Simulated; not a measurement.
# GaIr: a single-point run

Wanted: a converged single-point run for GaIr, and a check of what comes out. The structure is shown as the input types it.

Method: DFT, LDA, PAW with the program's default frozen-core files, fully relativistic files with spin-orbit coupling; levels and slopes on a fine mesh.

### 1 Starting point

It takes space group Pm-3m (No. 221, cubic). Conventional cell: a = 2.998 Å, b = 2.998 Å, c = 2.998 Å, α = 90.00°, β = 90.00°, γ = 90.00°. Ga (site symmetry m-3m) is surrounded by 8 Ir at 2.60 Å. Around Ir (site symmetry m-3m) lie 8 Ga at 2.60 Å.

Coordinates:

```cif
data_structure
_symmetry_space_group_name_H-M 'P 1'
_symmetry_Int_Tables_number 1
_cell_length_a 2.9980
_cell_length_b 2.9980
_cell_length_c 2.9980
_cell_angle_alpha 90.000
_cell_angle_beta 90.000
_cell_angle_gamma 90.000
_cell_volume 26.95
loop_
_atom_site_label
_atom_site_type_symbol
_atom_site_fract_x
_atom_site_fract_y
_atom_site_fract_z
_atom_site_occupancy
Ga1 Ga 0.00000 0.00000 0.00000 1
Ir1 Ir 0.50000 0.50000 0.50000 1
```

### 2 Running it

input.yaml reads:

```yaml
crystal:
  lattice:
    - [2.99800076668, 0.0, 0.0]
    - [0.0, 2.99800076668, 0.0]
    - [0.0, 0.0, 2.99800076668]
  atoms:
    - { symbol: Ga, position: [0.0, 0.0, 0.0] }
    - { symbol: Ir, position: [0.5, 0.5, 0.5] }
kpoints:
  mp_grid: { grid: [14, 14, 14] }
scf:
  occupations: { method: fermi_dirac, width: 0.05 }
  max_iter: 80
hamiltonian:
  xc: lda
  pseudopotentials: { kind: paw_fr }
magnetization:
  noncollinear: true
  spin_orbit: true
output:
  forces: true
  stress: true
  eigenvalues: true
  eigenstates:
    nscf_kmesh: { grid: [14, 14, 14] }
    de_dk: true
    e_range: [-14, 14]
checkpoint:
  write: ck
  write_wavefunctions: false
basis:
  ecutrho_ratio: 0
```

Launch:

```bash
> dft run input.yaml --threads 1 --pin off --max-ram 3072MiB --backend cpu --events-out ev --progress --plain --runs-dir out
```

Log:

```text
Error: invalid value for `basis.ecutrho_ratio`: must be in [1, 1024]; got 0
```

It took 0.42 s on 1 thread of Intel Xeon Platinum 8488C (Sapphire Rapids), shared host; peak memory 0.12 GiB.

### 3 Diagnosis

The run ended at the input check. The line that matters: «invalid value for `basis.ecutrho_ratio`: must be in [1, 1024]; got 0»

In the input, basis.ecutrho_ratio is 0. A value lies outside the range that the key allows.

What to do: delete basis.ecutrho_ratio (the default then holds).

### 4 Second try

Other changes include scf.max_iter.

input.yaml: that of step 2 with these lines changed.

```diff
@@ -12,3 +12,2 @@
   occupations: { method: fermi_dirac, width: 0.05 }
-  max_iter: 80
 hamiltonian:
@@ -30,3 +29 @@
   write_wavefunctions: false
-basis:
-  ecutrho_ratio: 0
```

Launch:

```bash
> dft run input.yaml --threads 1 --pin off --max-ram 3072MiB --backend cpu --events-out ev --progress --plain --runs-dir out
```

Excerpt of the output:

```text
[...]
Basis set: ecut = 420 eV, 515 PW (Γ)
[...]
Magnetic group: BNS 221.93 (UNI 1595), of the structure as read, at distance tolerance 3.0e-5 Å
k-points: 120 of 2744
[...]
SCF iter   1: F=—  HF=-15401.954922 eV  |F-HF|=—  |Δ(HF+E_count)|=         —  Δρ=5.27e-2  dr2=3.64e-1  dr2_m=0.00e0 (ungated)  ethr=3.10e-3  |M|=0.00e0 ∫|m|=0.00e0 μB  |m|>n=0.0e0 m-floor=0.0e0 τ_xc=0.0e0  β_m=0.30  ⟨swp⟩=6.2  Hψ=9967  notcnv=0  defer=18
preconditioner: auto → none  [metal: Δε(μ)=0.044 eV  Ē_g=14.638 eV  σ=0.050 eV  W_gap=0.21  n_scr=6 (ndim 8)  ℏωp=33.6 eV  f_vac=0.000  D(μ)=0.46/eV (n_scr^D=0)  sad-step TF]
SCF iter   2: F=—  HF=-15401.880701 eV  |F-HF|=—  |Δ(HF+E_count)|=   7.42e-2  Δρ=3.67e-2  dr2=1.52e-1  dr2_m=0.00e0 (ungated)  ethr=1.21e-3  |M|=0.00e0 ∫|m|=0.00e0 μB  |m|>n=0.0e0 m-floor=0.0e0 τ_xc=0.0e0  β_m=0.60  ⟨swp⟩=1.8  Hψ=2945  notcnv=0  defer=130
[...]
SCF iter   8: F=—  HF=-15401.822055 eV  |F-HF|=—  |Δ(HF+E_count)|=   1.03e-8  Δρ=2.10e-6  dr2=6.15e-10  dr2_m=0.00e0 (ungated)  ethr=1.26e-10  |M|=0.00e0 ∫|m|=0.00e0 μB  |m|>n=0.0e0 m-floor=0.0e0 τ_xc=0.0e0  β_m=0.80  ⟨swp⟩=2.9  Hψ=3625  notcnv=0  defer=240
SCF iter   9: F=-15401.822055 eV  HF=-15401.822055 eV  |F-HF|=3.64e-12  |Δ(HF+E_count)|=  8.37e-11  Δρ=1.86e-7  dr2=4.82e-12  dr2_m=0.00e0 (ungated)  ethr=1.00e-12  |M|=0.00e0 ∫|m|=0.00e0 μB  |m|>n=0.0e0 m-floor=0.0e0 τ_xc=0.0e0  ⟨swp⟩=8.2  Hψ=12567  notcnv=0
[...]
SCF converged after 9 iterations
Magnetization: |M| = 0.0000 μB,  M = (+0.0000, +0.0000, +0.0000) μB
[...]
Free energy (F): -15401.822055 eV
[...]
E sigma→0 (E₀):  -15401.820193 eV
[...]
Fermi energy:    20.960345 eV
[...]
  P = ⅓ Tr σ = 0.3244 GPa (3.244 kbar)
[...]
```

Run time: 30 s. Hardware: 1 thread of Intel Xeon Platinum 8488C (Sapphire Rapids), shared host; peak memory 0.58 GiB.

### 5 Results

| quantity | value |
| --- | --- |
| first try | refused |
| cause | value out of range |
| second try | converged, 9 SCF cycles |
| energy (zero set by the potentials) | -15401.8221 eV |
| pressure | 0.32 GPa |
| gap on the mesh | none (metal on this mesh) |
| largest force | 0.000 eV/Å |

The second try converges in 9 SCF cycles.
